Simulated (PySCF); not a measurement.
# ZrO (SMILES [O][Zr]) at BLYP/def2-TZVP (core potential)

What is the energy change on altering one bond length of ZrO at BLYP/def2-TZVP (core potential)? 

Program for the calculation: PySCF 2.14.0.

4 further runs of the same task are left out: 4 set aside as unsound or not needed. Runs told in other sessions of the task aren't counted.

**1. The system as given**

The species is ZrO (2 atoms), meant as a singlet with charge 0. SMILES: `[O][Zr]`. Geometry: the measured bond length.

Bond lengths: O1–Zr2 1.712 Å.

**2. A single-point energy at BLYP/def2-TZVP (core potential)**

The input, mol.xyz:

```xyz
2

O      0.000000     0.000000     0.000000
Zr     0.000000     0.000000     1.711600
```

The input, input.py:

```python
from pyscf import gto, dft

molecule = gto.Mole()
molecule.atom = 'mol.xyz'
molecule.basis = 'def2-tzvp'
molecule.verbose = 3
molecule.ecp = {'Zr': 'def2-svp'}
molecule.spin = 0
molecule.max_memory = 1860
molecule.build()

mf = dft.RKS(molecule)
mf.xc = 'blyp'
mf.grids.level = 5
mf.conv_tol = 1e-10
mf.kernel()
if not mf.converged:
    mf = mf.newton().run(mf.mo_coeff, mf.mo_occ)

energy = mf.e_tot
print(f'total energy: {energy:.8f} hartree')
```

On the command line:

```sh
OMP_NUM_THREADS=1 python input.py
```

Output:

```text
converged SCF energy = -122.256500315889
total energy: -122.25650032 hartree
```

It took 5.1 s on 1 thread of Arm Neoverse V1, shared host; peak memory 0.33 GiB.

**3. The distorted shape, same level**

The input, calc.py:

```python
from pyscf import gto, dft

mol = gto.M(
    atom='''
O    0.000000   0.000000  -0.513500
Zr   0.000000   0.000000   1.711600
''',
    verbose=4,
    basis='def2-tzvp',
    max_memory=1860,
    ecp={'Zr': 'def2-svp'},
)

mf = dft.RKS(mol)
mf.xc = 'blyp'
mf.conv_tol = 1e-10
mf.grids.level = 5
mf.kernel()
if not mf.converged:
    mf = mf.newton().run(mf.mo_coeff, mf.mo_occ)

energy = mf.e_tot
print('E(%s) = %.9f' % ('BLYP', energy))
```

On the command line:

```sh
OMP_NUM_THREADS=1 python calc.py
```

Output:

```text
PySCF version 2.14.0

[INPUT] num. atoms = 2
[INPUT] num. electrons = 20
[INPUT] charge = 0
[INPUT] spin (= nelec alpha-beta = 2S) = 0
[INPUT] symmetry False subgroup None
[INPUT] Mole.unit = angstrom
[INPUT] Symbol           X                Y                Z      unit          X                Y                Z       unit  Magmom
[INPUT]  1 O      0.000000000000   0.000000000000  -0.513500000000 AA    0.000000000000   0.000000000000  -0.970374364964 Bohr   0.0
[INPUT]  2 Zr     0.000000000000   0.000000000000   1.711600000000 AA    0.000000000000   0.000000000000   3.234455234806 Bohr   0.0

nuclear repulsion = 22.8308895098288
number of shells = 25
number of NR pGTOs = 106
number of NR cGTOs = 71
basis = def2-tzvp
ecp = {'Zr': 'def2-svp'}

******** <class 'pyscf.dft.rks.RKS'> ********
method = RKS
initial guess = minao
damping factor = 0
level_shift factor = 0
DIIS = <class 'pyscf.scf.diis.CDIIS'>
diis_start_cycle = 1
diis_space = 8
diis_damp = 0
SCF conv_tol = 1e-10
SCF conv_tol_grad = None
SCF max_cycles = 50
direct_scf = True
direct_scf_tol = 1e-13
XC library pyscf.dft.libxc version 7.0.0
    S. Lehtola, C. Steigemann, M. J.T. Oliveira, and M. A.L. Marques.,  SoftwareX 7, 1–5 (2018)
XC functionals = blyp
    A. D. Becke.,  Phys. Rev. A 38, 3098 (1988)
    C. Lee, W. Yang, and R. G. Parr.,  Phys. Rev. B 37, 785 (1988)
    B. Miehlich, A. Savin, H. Stoll, and H. Preuss.,  Chem. Phys. Lett. 157, 200 (1989)
radial grids:
    Treutler-Ahlrichs [JCP 102, 346 (1995); DOI:10.1063/1.469408] (M4) radial grids

becke partition: Becke, JCP 88, 2547 (1988); DOI:10.1063/1.454033
pruning grids: <function nwchem_prune>
grids dens level: 5
symmetrized grids: False
atomic radii adjust function: <function treutler_atomic_radii_adjust>
small_rho_cutoff = 0
Set gradient conv threshold to 1e-05
Initial guess from minao.
tot grids = 91384
init E= -116.759667304833

WARN: HOMO -0.47861724938875 == LUMO -0.478617248114205

cycle= 1 E= -121.689617607359  delta_E= -4.93  |g|= 1.22  |ddm|= 4.43
  HOMO = -0.0436168922214257  LUMO = 0.0167134390325044  gap/eV = 1.64167
cycle= 2 E= -121.15981138506  delta_E= 0.53  |g|= 1.65  |ddm|= 3.39
  HOMO = -0.143589951783949  LUMO = -0.138549642616513  gap/eV = 0.13715
cycle= 3 E= -117.340255721793  delta_E= 3.82  |g|= 3.69  |ddm|= 3.98
  HOMO = -0.165525259844892  LUMO = -0.140199289805034  gap/eV = 0.68915
cycle= 4 E= -121.287022700081  delta_E= -3.95  |g|= 2.07  |ddm|= 1.27
  HOMO = -0.187243408830842  LUMO = -0.18417245081038  gap/eV = 0.08357
cycle= 5 E= -117.491160377551  delta_E=  3.8  |g|= 3.79  |ddm|= 1.29
  HOMO = -0.190752380716255  LUMO = -0.178787047058791  gap/eV = 0.32559
cycle= 6 E= -119.25520993043  delta_E= -1.76  |g|= 3.46  |ddm|= 0.504
  HOMO = -0.172835220723602  LUMO = -0.153248281416364  gap/eV = 0.53299
cycle= 7 E= -121.993622757811  delta_E= -2.74  |g|= 0.834  |ddm|= 1.78
  HOMO = -0.18080519030098  LUMO = -0.177391803978142  gap/eV = 0.09288
cycle= 8 E= -122.155466944678  delta_E= -0.162  |g|= 0.124  |ddm|= 0.51
  HOMO = -0.181053033665562  LUMO = -0.178896797926261  gap/eV = 0.05867
cycle= 9 E= -122.157078231829  delta_E= -0.00161  |g|= 0.0948  |ddm|= 0.19
  HOMO = -0.182100912069945  LUMO = -0.180052697763279  gap/eV = 0.05573
cycle= 10 E= -122.15924821013  delta_E= -0.00217  |g|= 0.0208  |ddm|= 0.0772
  HOMO = -0.181431069182573  LUMO = -0.178963680426224  gap/eV = 0.06714
cycle= 11 E= -122.159330882354  delta_E= -8.27e-05  |g|= 0.00791  |ddm|= 0.0185
  HOMO = -0.18155732954051  LUMO = -0.179123277338102  gap/eV = 0.06623
cycle= 12 E= -122.159344595016  delta_E= -1.37e-05  |g|= 0.00221  |ddm|= 0.00537
  HOMO = -0.18154261584534  LUMO = -0.179106801505449  gap/eV = 0.06628
cycle= 13 E= -122.159345656277  delta_E= -1.06e-06  |g|= 0.000534  |ddm|= 0.00134
  HOMO = -0.181540742026181  LUMO = -0.17910071010284  gap/eV = 0.06640
cycle= 14 E= -122.159345716805  delta_E= -6.05e-08  |g|= 6.04e-05  |ddm|= 0.000255
  HOMO = -0.181542144738631  LUMO = -0.179103310112682  gap/eV = 0.06636
cycle= 15 E= -122.159345717363  delta_E= -5.59e-10  |g|= 1.82e-05  |ddm|= 0.000146
  HOMO = -0.18154229382482  LUMO = -0.179103556128124  gap/eV = 0.06636
cycle= 16 E= -122.159345717057  delta_E= 3.07e-10  |g|= 1.87e-05  |ddm|= 0.000328
  HOMO = -0.181542149699157  LUMO = -0.179103227378324  gap/eV = 0.06637
cycle= 17 E= -122.159345717673  delta_E= -6.16e-10  |g|= 1.95e-07  |ddm|= 0.000198
  HOMO = -0.181542163660462  LUMO = -0.179103248340382  gap/eV = 0.06637
cycle= 18 E= -122.159345717673  delta_E=    0  |g|= 6.81e-08  |ddm|= 4.87e-07
  HOMO = -0.181542157084434  LUMO = -0.179103239143964  gap/eV = 0.06637
Extra cycle  E= -122.159345717672  delta_E= 1.42e-13  |g|= 8.6e-07  |ddm|= 1.1e-06
converged SCF energy = -122.159345717672
E(BLYP) = -122.159345718
```

It took 6.6 s on 1 thread of Arm Neoverse V1, shared host; peak memory 0.33 GiB.

**4. What came out**

At BLYP/def2-TZVP (core potential):

| quantity | value |
| --- | --- |
| first shape: total energy | -122.25650 Eh |
| first shape: dipole moment | 2.40 D |
| first shape: HOMO energy | -4.47 eV |
| first shape: LUMO energy | -4.17 eV |
| first shape: HOMO–LUMO gap | 0.30 eV |
| distorted shape: total energy | -122.15935 Eh |
| distorted shape: dipole moment | 4.94 D |
| distorted shape: HOMO energy | -4.94 eV |
| distorted shape: LUMO energy | -4.87 eV |
| distorted shape: HOMO–LUMO gap | 0.07 eV |
| energy change with the O1–Zr2 bond stretched from 1.712 to 2.225 Å | 2.644 eV |

With the O1–Zr2 bond stretched from 1.712 to 2.225 Å the energy rises by 2.64 eV (61 kcal/mol). The first shape isn't relaxed at this level, so the change isn't measured from a minimum.
